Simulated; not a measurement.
# LaGa2: response to strain

Aim: deform LaGa2 (equal xx and yy strain of +2 %) and compute stress, forces and field gradients with LAPW, PAW and all-electron datasets made for the crystal.

Method: DFT PBEsol, scalar-relativistic.

## Step 1: Starting point

Symmetry: P6/mmm, No. 191, hexagonal system. The conventional cell has a = 4.309 Å, b = 4.309 Å, c = 4.425 Å, α = 90.00°, β = 90.00°, γ = 120.00°. Around La (site symmetry 6/mmm) lie 12 Ga at 3.33 Å. Ga (site symmetry -6m2) is surrounded by 3 Ga at 2.49 Å.

As a file:

```xyz
3
Lattice="4.3092 0.0000 0.0000 -2.1546 3.7319 0.0000 0.0000 0.0000 4.4251" Properties=species:S:1:pos:R:3 pbc="T T T"
La    0.0000    0.0000    0.0000
Ga    2.1546    1.2440    2.2125
Ga    0.0000    2.4879    2.2125
```

Atoms are numbered in the order of the input: La1, Ga2, Ga3.

## Step 2: After the deformation

Space group P6/mmm before, P6/mmm after.

## Step 3: All-electron LAPW

Contents of input.yaml:

```yaml
crystal:
  lattice:
    - [4.3953854707, 0.0, 0.0]
    - [-2.1976927354, 3.8065154771, 0.0]
    - [0.0, 0.0, 4.4251]
  atoms:
    - { symbol: La, position: [0.0, 0.0, 0.0] }
    - { symbol: Ga, position: [0.6666666667, 0.3333333333, 0.5] }
    - { symbol: Ga, position: [0.3333333333, 0.6666666667, 0.5] }
kpoints:
  mp_grid: { grid: [11, 11, 9] }
  band_path:
    path:
      - [0.0, 0.0, 0.0]
      - [0.5, 0.0, 0.0]
      - [0.3333333333, 0.3333333333, 0.0]
      - [0.0, 0.0, 0.0]
      - [0.0, 0.0, 0.5]
      - [0.5, 0.0, 0.5]
      - [0.3333333333, 0.3333333333, 0.5]
      - [0.0, 0.0, 0.5]
      - [0.5, 0.0, 0.5]
    npoints: 5
scf:
  occupations: { method: fermi_dirac, width: 0.05 }
hamiltonian:
  xc: pbesol
  pseudopotentials: { kind: all_electron, lapw: { basis_error: 0.0005 } }
output:
  forces: true
  stress: true
  eigenvalues: true
```

On the command line:

```
$ dft run input.yaml --threads 1 --pin off --max-ram 4096MiB --backend cpu --events-out ev --progress --plain --runs-dir out
```

Output:

```text
LAPW: plane waves up to 9.144 Å⁻¹, error target 5.0e-4 eV per atom; small_component_spin mean_spin; Ga in spheres of 1.269 Å, 21 of its electrons in bands, Dirac shells []; La in spheres of 1.269 Å, 29 of its electrons in bands, Dirac shells []
Engine: dft
Pseudopotentials: kind: all_electron
Pseudopotential: La, LAPW, valence charge 29, Koelling and Harmon's equation, gaussian nucleus
Pseudopotential: Ga, LAPW, valence charge 21, Koelling and Harmon's equation, gaussian nucleus
Functional definition: PBEsol
  exchange = pbesol_x
  correlation = pbesol_c
Crystal: 3 atoms, lattice volume = 74.037 Å³
Basis set: ecut = 318.58647969000435 eV, 937 PW (Γ), exchange–correlation at level 2
Bands: 43, of which v1, the nominal top of the filled ones, is band 36 counted from 1 (35 counted from 0)
Symmetry: 24 space group operations
Space group: P6/mmm (ITA 191), of the structure as read, at distance tolerance 4.2e-5 Å
k-points: 80 of 1089
Non-local potential: La, projectors of the file, none
Non-local potential: Ga, projectors of the file, none
Initial density: superposition of atomic densities (chi_scale 0.1, normalization cell, long waves kept (reshape's long-wave potential 0.00 eV rms))
Initial wavefunctions: plane waves of lowest kinetic energy (no species holds an atomic orbital)
Functional: x = pbesol(κ = 0.804, μ = 0.12345679012345678), c = pbesol(β = 0.046)
iter 1 solved again at ethr=1.77e-4 eV; its pass at ethr=1.00e-1 eV (dr2=1.26e-1 eV) is discarded
SCF iter   1: F=—  HF=-336741.736957 eV  |F-HF|=—  |Δ(HF+E_count)|=         —  Δρ=1.36e-2  dr2=1.26e-1  ethr=1.77e-4  ⟨swp⟩=2.9  Hψ=22761  notcnv=0
preconditioner: auto → Kerker (q_TF=auto, 2.709 Å⁻¹)  [metal: Δε(μ)=0.023 eV  Ē_g=13.236 eV  σ=0.050 eV  W_gap=0.11  n_scr=20 (ndim 8)  ℏωp=25.5 eV  f_vac=0.000  D(μ)=1.58/eV (n_scr^D=8)]
SCF iter   2: F=—  HF=-336741.642935 eV  |F-HF|=—  |Δ(HF+E_count)|=   9.40e-2  Δρ=9.58e-3  dr2=1.32e-1  ethr=1.77e-4  ⟨swp⟩=3.0  Hψ=10521  notcnv=0
SCF iter   3: F=—  HF=-336741.605698 eV  |F-HF|=—  |Δ(HF+E_count)|=   3.72e-2  Δρ=7.48e-3  dr2=7.68e-2  ethr=1.77e-4  ⟨swp⟩=2.0  Hψ=10095  notcnv=0
SCF iter   4: F=—  HF=-336741.591492 eV  |F-HF|=—  |Δ(HF+E_count)|=   1.42e-2  Δρ=2.49e-3  dr2=1.19e-2  ethr=1.08e-4  ⟨swp⟩=2.0  Hψ=10633  notcnv=0
iter 5 solved again at ethr=1.16e-7 eV; its pass at ethr=1.68e-5 eV (dr2=8.25e-5 eV) is discarded
SCF iter   5: F=—  HF=-336741.588933 eV  |F-HF|=—  |Δ(HF+E_count)|=   2.56e-3  Δρ=3.53e-4  dr2=8.22e-5  ethr=1.16e-7  ⟨swp⟩=2.9  Hψ=17404  notcnv=0
SCF iter   6: F=—  HF=-336741.588700 eV  |F-HF|=—  |Δ(HF+E_count)|=   2.33e-4  Δρ=1.22e-4  dr2=8.76e-6  ethr=1.16e-7  ⟨swp⟩=2.6  Hψ=10142  notcnv=0
SCF iter   7: F=—  HF=-336741.588696 eV  |F-HF|=—  |Δ(HF+E_count)|=   4.10e-6  Δρ=6.13e-5  dr2=5.98e-6  ethr=1.23e-8  ⟨swp⟩=3.0  Hψ=10279  notcnv=0
SCF iter   8: F=—  HF=-336741.588694 eV  |F-HF|=—  |Δ(HF+E_count)|=   2.30e-6  Δρ=1.91e-5  dr2=6.75e-7  ethr=8.42e-9  ⟨swp⟩=2.3  Hψ=10090  notcnv=0
SCF iter   9: F=-336741.588693 eV  HF=-336741.588693 eV  |F-HF|=1.80e-8  |Δ(HF+E_count)|=   3.23e-7  Δρ=3.55e-6  dr2=2.02e-8  ethr=9.50e-10  ⟨swp⟩=2.8  Hψ=10145  notcnv=0
SCF 1 converged in 9 iterations: F = -336741.588693 eV  dr2 = 2.02e-8
NSCF: frozen V_eff on 41 k-points
SCF converged after 9 iterations
Free energy (F): -336741.588693 eV
Harris-Foulkes:  -336741.588693 eV  (|F-HF|=1.80e-8)
Internal energy: -336741.575170 eV  (E = F + TS)
E sigma→0 (E₀):  -336741.581931 eV
Entropy (-TS):   -0.013524 eV (-4.508 meV/atom)
Fermi energy:    12.432786 eV
--- Per-component energies (eV) ---
  E_band       = -3935.050893
  E_kinetic    = 354498.248136
  E_xc         = -9498.032251
  E_electrostatic = -681741.791054  (all electrons and nuclei)
  E_smearing   = -0.013524  (= −TS)
  E_closure    = 0.000000  (closes the sum)
  E_atoms      = -336727.504921  (free atoms, spherical and without spin; not in F)
  Σ components = -336741.588693   (vs F -336741.588693, Δ=0.00e0)
  Basis errors (estimates in eV, not in F): energy 2.2e-4 per atom: plane waves 2.0e-4 (1.1e-4 summed), levels above the bands 8.8e-21, relativity 3.0e-8, radial functions 1.5e-5, core shells 5.4e-10; eigenvalues (radial functions only) 9.0e-7; not estimated: angular momenta, meshes, grids; target (lapw.basis_error) 5.0e-4; muffin-tin radii Ga 1.269 Å, La 1.269 Å
--- Forces (eV/Å), atoms counted from 1 ---
  atom   1  La     0.00000000     0.00000000     0.00000000
  atom   2  Ga     0.00000000     0.00000000     0.00000000
  atom   3  Ga    -0.00000000    -0.00000000     0.00000000
  max |Σ_I F_I| component: 4.63e-18 eV/Å
--- Stress (GPa, compression-positive) ---
       -5.368963       0.000000       0.000000
        0.000000      -5.368963       0.000000
        0.000000       0.000000      -2.788725
  P = ⅓ Tr σ = -4.5089 GPa (-45.089 kbar)
--- Band table (eV; the first three rows and the last of 80) ---
  k-point 0: bands = ["-246.7504", "-180.4317", "-180.4317", "-180.4288", "-130.3881", "-130.3860", "-84.5679", "-84.5658", "-84.5658", "-84.5610", "-84.5610", "-81.2959", "-81.2959", "-81.2826", "-81.2826", "-81.2750", "-81.2728", "-20.1338", "-3.8086", "-3.6728", "-3.6728", "-2.0052", "-1.9542", "-1.9542", "-1.9187", "-1.9187", "-1.7828", "-1.7828", "-1.7204", "-1.7204", "-1.6764", "3.6380", "11.7387", "11.7387", "12.2374", "12.4904", "12.5871", "14.1881", "14.1881", "14.4284", "14.4284", "14.6551", "14.9620"]
  k-point 1: bands = ["-246.7504", "-180.4317", "-180.4317", "-180.4288", "-130.3881", "-130.3860", "-84.5679", "-84.5658", "-84.5658", "-84.5610", "-84.5610", "-81.2959", "-81.2959", "-81.2826", "-81.2826", "-81.2750", "-81.2728", "-20.1326", "-3.8444", "-3.6703", "-3.6703", "-2.0027", "-1.9541", "-1.9541", "-1.9193", "-1.9193", "-1.7871", "-1.7871", "-1.7162", "-1.7162", "-1.6754", "3.7454", "11.5211", "11.8148", "11.8148", "12.6564", "13.0062", "14.1230", "14.1230", "14.4195", "14.4195", "14.6553", "14.9384"]
  k-point 2: bands = ["-246.7504", "-180.4317", "-180.4317", "-180.4288", "-130.3881", "-130.3860", "-84.5679", "-84.5658", "-84.5658", "-84.5610", "-84.5610", "-81.2959", "-81.2959", "-81.2826", "-81.2826", "-81.2750", "-81.2728", "-20.1295", "-3.9323", "-3.6639", "-3.6639", "-1.9967", "-1.9540", "-1.9540", "-1.9210", "-1.9210", "-1.7963", "-1.7963", "-1.7076", "-1.7076", "-1.6729", "4.0333", "10.5747", "12.0336", "12.0336", "12.8600", "13.5639", "13.8767", "13.8767", "14.3859", "14.3859", "14.6558", "14.7708"]
  k-point 79: bands = ["-246.7504", "-180.4317", "-180.4317", "-180.4288", "-130.3871", "-130.3869", "-84.5679", "-84.5658", "-84.5658", "-84.5610", "-84.5610", "-81.2969", "-81.2901", "-81.2884", "-81.2815", "-81.2740", "-81.2738", "-20.1033", "-3.9776", "-3.8736", "-3.8251", "-2.1389", "-2.0119", "-1.9878", "-1.9537", "-1.8065", "-1.7844", "-1.7003", "-1.6894", "-1.6857", "-1.5527", "6.0397", "6.6375", "10.6265", "11.7602", "11.9038", "14.2997", "14.3157", "14.4195", "14.4360", "14.4961", "14.5192", "14.5879"]
```

Run time: 1.7 min. Hardware: 1 thread of Arm Neoverse V1, shared host; peak memory 0.75 GiB.

Result: pressure -4.51 GPa; no gap.

## Step 4: Frozen-core PAW

Contents of input.yaml:

```yaml
crystal:
  lattice:
    - [4.3953854707, 0.0, 0.0]
    - [-2.1976927354, 3.8065154771, 0.0]
    - [0.0, 0.0, 4.4251]
  atoms:
    - { symbol: La, position: [0.0, 0.0, 0.0] }
    - { symbol: Ga, position: [0.6666666667, 0.3333333333, 0.5] }
    - { symbol: Ga, position: [0.3333333333, 0.6666666667, 0.5] }
kpoints:
  mp_grid: { grid: [11, 11, 9] }
scf:
  occupations: { method: fermi_dirac, width: 0.05 }
hamiltonian:
  xc: pbesol
  pseudopotentials: { kind: paw }
output:
  forces: true
  stress: true
  eigenvalues: true
  efg: { contact_densities: true }
  write_density: true
  write_potential: true
  elf: true
  volumetric_format: npy
```

On the command line:

```
$ dft run input.yaml --threads 1 --pin off --max-ram 4096MiB --backend cpu --events-out ev --progress --plain --runs-dir out
```

Output:

```text
La: output.efg is read without spin–orbit coupling, which moves field gradients at and beside such atoms by some per cent and up to a factor of two; PAW files take it under magnetization.noncollinear and magnetization.spin_orbit
[... 1 set-up line as earlier in the session ...]
Pseudopotentials: kind: paw
Pseudopotential: La, paw, valence charge 11, recommended cutoff 420 eV (normal)
Pseudopotential: Ga, paw, valence charge 13, recommended cutoff 420 eV (normal)
[... 3 set-up lines as earlier in the session ...]
Crystal: 3 atoms, lattice volume = 74.037 Å³
Basis set: ecut = 420 eV, 1509 PW (Γ), exchange–correlation on 60×60×60 points (8 copies of the dense FFT grid, shifted against one another)
Bands: 23, of which v1, the nominal top of the filled ones, is band 19 counted from 1 (18 counted from 0)
[... 2 set-up lines as earlier in the session ...]
k-points: 80 of 1089
Non-local potential: La, projectors of the file, l = 0: 3, l = 1: 2, l = 2: 2, l = 3: 3
Non-local potential: Ga, projectors of the file, l = 0: 2, l = 1: 2, l = 2: 3, l = 3: 1
PAW form: soft (Blöchl's): semilocal exchange-correlation on the pseudo side does not see the compensation charge
PAW frozen core: La, regenerated for the run's functional, and the local potential with it (the file was generated under x = pbe(κ = 0.804, μ = 0.2195149727645171), c = pbe(β = 0.06672455060314922))
PAW frozen core: Ga, regenerated for the run's functional, and the local potential with it (the file was generated under x = pbe(κ = 0.804, μ = 0.2195149727645171), c = pbe(β = 0.06672455060314922))
PAW one-centre angular grid: La, 590 points (default); XC on 64 Gauss nodes
PAW one-centre angular grid: Ga, 590 points (default); XC on 64 Gauss nodes
Initial density: superposition of atomic densities (neutral atoms: chi_scale 0, normalization atom), corrected by the library's trained network
Initial wavefunctions: pseudopotential atomic-orbital guess
[... 1 set-up line as earlier in the session ...]
SCF iter   1: F=—  HF=-13649.768424 eV  |F-HF|=—  |Δ(HF+E_count)|=         —  Δρ=2.71e-3  dr2=4.12e-3  ethr=1.77e-3  ⟨swp⟩=5.5  Hψ=7393  notcnv=0
preconditioner: auto → Kerker (q_TF=auto, 2.430 Å⁻¹)  [metal: Δε(μ)=0.017 eV  Ē_g=13.365 eV  σ=0.050 eV  W_gap=0.08  n_scr=20 (ndim 8)  ℏωp=25.5 eV  f_vac=0.000  D(μ)=1.61/eV (n_scr^D=8)]
SCF iter   2: F=—  HF=-13649.766329 eV  |F-HF|=—  |Δ(HF+E_count)|=   2.10e-3  Δρ=1.36e-3  dr2=1.59e-3  ethr=1.11e-5  ⟨swp⟩=2.0  Hψ=3899  notcnv=0
SCF iter   3: F=—  HF=-13649.765989 eV  |F-HF|=—  |Δ(HF+E_count)|=   3.40e-4  Δρ=5.61e-4  dr2=2.03e-4  ethr=4.30e-6  ⟨swp⟩=2.9  Hψ=2966  notcnv=0
SCF iter   4: F=—  HF=-13649.765876 eV  |F-HF|=—  |Δ(HF+E_count)|=   1.13e-4  Δρ=1.68e-4  dr2=1.55e-5  ethr=5.48e-7  ⟨swp⟩=2.0  Hψ=3003  notcnv=0
SCF iter   5: F=—  HF=-13649.765879 eV  |F-HF|=—  |Δ(HF+E_count)|=   2.76e-6  Δρ=4.54e-5  dr2=1.32e-6  ethr=4.20e-8  ⟨swp⟩=2.1  Hψ=3099  notcnv=0
SCF iter   6: F=—  HF=-13649.765878 eV  |F-HF|=—  |Δ(HF+E_count)|=   5.02e-7  Δρ=1.52e-5  dr2=1.97e-7  ethr=3.58e-9  ⟨swp⟩=2.0  Hψ=2868  notcnv=0
SCF iter   7: F=-13649.765878 eV  HF=-13649.765878 eV  |F-HF|=3.13e-9  |Δ(HF+E_count)|=   2.89e-8  Δρ=2.56e-6  dr2=8.85e-9  ethr=2.70e-10  ⟨swp⟩=8.6  Hψ=12638  notcnv=0
SCF 1 converged in 7 iterations: F = -13649.765878 eV  dr2 = 8.85e-9
SCF converged after 7 iterations
Free energy (F): -13649.765878 eV
Harris-Foulkes:  -13649.765878 eV  (|F-HF|=3.13e-9)
Internal energy: -13649.752330 eV  (E = F + TS)
E sigma→0 (E₀):  -13649.759104 eV
Entropy (-TS):   -0.013548 eV (-4.516 meV/atom)
Fermi energy:    9.869572 eV
--- Per-component energies (eV) ---
  E_band       = -111.482131
  E_kinetic    = 421.798524
  E_local      = -4433.233649  (includes V_loc(G=0)·N_el)
  E_nonlocal   = 943.916232
  E_hartree    = 2049.894865
  E_xc         = -275.560488
  E_vxc        = -263.545105  (∫ρ·V_xc dr)
  E_paw        = -9223.172278  (= ΣΔE_a)
  E_vpaw       = -880.210096  (= ΣTr[D̂ρ^β])
  E_aug_tail   = -0.000229  (compensation charges beyond the density's cutoff)
  E_ewald      = -3135.290773
  E_core_change = 1.895465  (= ΣΔE_core)
  E_smearing   = -0.013548  (= −TS)
  E_closure    = 0.000000  (closes the sum)
  Σ components = -13649.765878   (vs F -13649.765878, Δ=0.00e0)
--- Forces (eV/Å), atoms counted from 1 ---
  atom   1  La     0.00000000    -0.00000000     0.00000000
  atom   2  Ga     0.00000000     0.00000000     0.00000000
  atom   3  Ga    -0.00000000    -0.00000000     0.00000000
  max |Σ_I F_I| component: 5.55e-17 eV/Å
--- Stress (GPa, compression-positive) ---
       -5.397718      -0.000000       0.000000
       -0.000000      -5.397718       0.000000
        0.000000       0.000000      -2.818906
  P = ⅓ Tr σ = -4.5381 GPa (-45.381 kbar)
--- PAW observables at the nuclei: V_zz in 10²¹ V/m², potentials from the cell's mean, atoms counted from 1 ---
  atom   1  La V_zz =    +3.472899   η = 0.0000   by run symmetry: allowed
            electrostatic potential = -9874.624914 V   contact ρ = 2244021.645144 e/Å³
  atom   2  Ga V_zz =    -0.863907   η = 0.0000   by run symmetry: allowed
            electrostatic potential = -4134.217759 V   contact ρ = 187053.966240 e/Å³
  atom   3  Ga V_zz =    -0.863907   η = 0.0000   by run symmetry: allowed
            electrostatic potential = -4134.217759 V   contact ρ = 187053.966240 e/Å³
--- Band table (eV; the first three rows and the last of 80) ---
  k-point 0: bands = ["-22.7021", "-6.3735", "-6.2380", "-6.2380", "-4.5799", "-4.5315", "-4.5315", "-4.4940", "-4.4940", "-4.3602", "-4.3602", "-4.2961", "-4.2961", "-4.2516", "1.0755", "9.1764", "9.1764", "9.6753", "9.9248", "10.0190", "11.5993", "11.5993", "11.8346"]
  k-point 1: bands = ["-22.7009", "-6.4093", "-6.2355", "-6.2355", "-4.5774", "-4.5315", "-4.5315", "-4.4947", "-4.4947", "-4.3645", "-4.3645", "-4.2920", "-4.2920", "-4.2506", "1.1829", "8.9583", "9.2523", "9.2523", "10.0882", "10.4403", "11.5386", "11.5386", "11.8267"]
  k-point 2: bands = ["-22.6979", "-6.4971", "-6.2291", "-6.2291", "-4.5714", "-4.5314", "-4.5314", "-4.4964", "-4.4964", "-4.3738", "-4.3738", "-4.2833", "-4.2833", "-4.2481", "1.4706", "8.0121", "9.4706", "9.4706", "10.2914", "10.9932", "11.3050", "11.3050", "11.7968"]
  k-point 79: bands = ["-22.6717", "-6.5425", "-6.4386", "-6.3902", "-4.7157", "-4.5883", "-4.5638", "-4.5290", "-4.3820", "-4.3600", "-4.2762", "-4.2657", "-4.2615", "-4.1306", "3.4763", "4.0741", "8.0632", "9.1979", "9.3412", "11.7089", "11.7261", "11.8269", "11.8425"]
```

Wall time 14 s (1 thread of Arm Neoverse V1, shared host); peak memory 0.49 GiB.

In short: pressure -4.54 GPa; no gap; Vzz La1 3.47 (η = 0.00), Ga2 -0.86 (η = 0.00) (10²¹ V/m²).

Density in a lattice plane of the grid's cell (edges 4.40 and 4.40 Å, at 0.500 of the third edge), which holds Ga.

Ten even steps from ' ' (0.06 e/Å³) to '@' (37.21 e/Å³):
```
                                                
                                                
                                                
                  ....                          
              ..--==::..                        
            ::++%%%%==..                        
          ..==%%@@**::                          
          ..--++==::                            
            ......                              
                                                
                                ......          
                              ::==++--..        
                            ::**@@%%==..        
                          ..==%%%%++::          
                          ..::==--..            
                            ....                
                                                
                                                
                                                
                                                
```
Columns run along the first of these edges and rows up along the second, over one cell in 24 and 20 even steps from the bottom left corner. Atoms in the plane (fractional): Ga at (0.67, 0.33), Ga at (0.33, 0.67).

ELF in the same plane.

Values, 12 rows by 12 columns:
```
0.14 0.21 0.33 0.41 0.36 0.34 0.34 0.37 0.42 0.33 0.21 0.14
0.24 0.33 0.36 0.30 0.23 0.18 0.25 0.29 0.37 0.33 0.25 0.21
0.39 0.41 0.30 0.18 0.05 0.05 0.19 0.29 0.41 0.39 0.33 0.33
0.50 0.36 0.23 0.05 0.19 0.03 0.23 0.37 0.48 0.41 0.37 0.42
0.53 0.34 0.18 0.05 0.03 0.18 0.34 0.51 0.37 0.29 0.29 0.37
0.53 0.34 0.25 0.19 0.23 0.34 0.53 0.34 0.23 0.19 0.25 0.34
0.53 0.37 0.29 0.29 0.37 0.51 0.34 0.18 0.03 0.05 0.18 0.34
0.50 0.42 0.37 0.41 0.48 0.37 0.23 0.03 0.19 0.05 0.23 0.36
0.39 0.33 0.33 0.39 0.41 0.29 0.19 0.05 0.05 0.18 0.30 0.41
0.24 0.21 0.25 0.33 0.37 0.29 0.25 0.18 0.23 0.30 0.36 0.33
0.14 0.14 0.21 0.33 0.42 0.37 0.34 0.34 0.36 0.41 0.33 0.21
0.11 0.14 0.24 0.39 0.50 0.53 0.53 0.53 0.50 0.39 0.24 0.14
```
Columns run along the first of these edges and rows up along the second, over one cell in 12 and 12 even steps from the bottom left corner. Atoms in the plane (fractional): Ga at (0.67, 0.33), Ga at (0.33, 0.67).

Both are smooth fields of the valence electrons: close to the nuclei they are not physical.

Outside the cores ELF peaks at 0.57 between the atoms, 1.4 Å from Ga; 0.54 beside Ga, off the lines to its neighbours, 1.5 Å from Ga.

(Continued in part 2 of 2.)
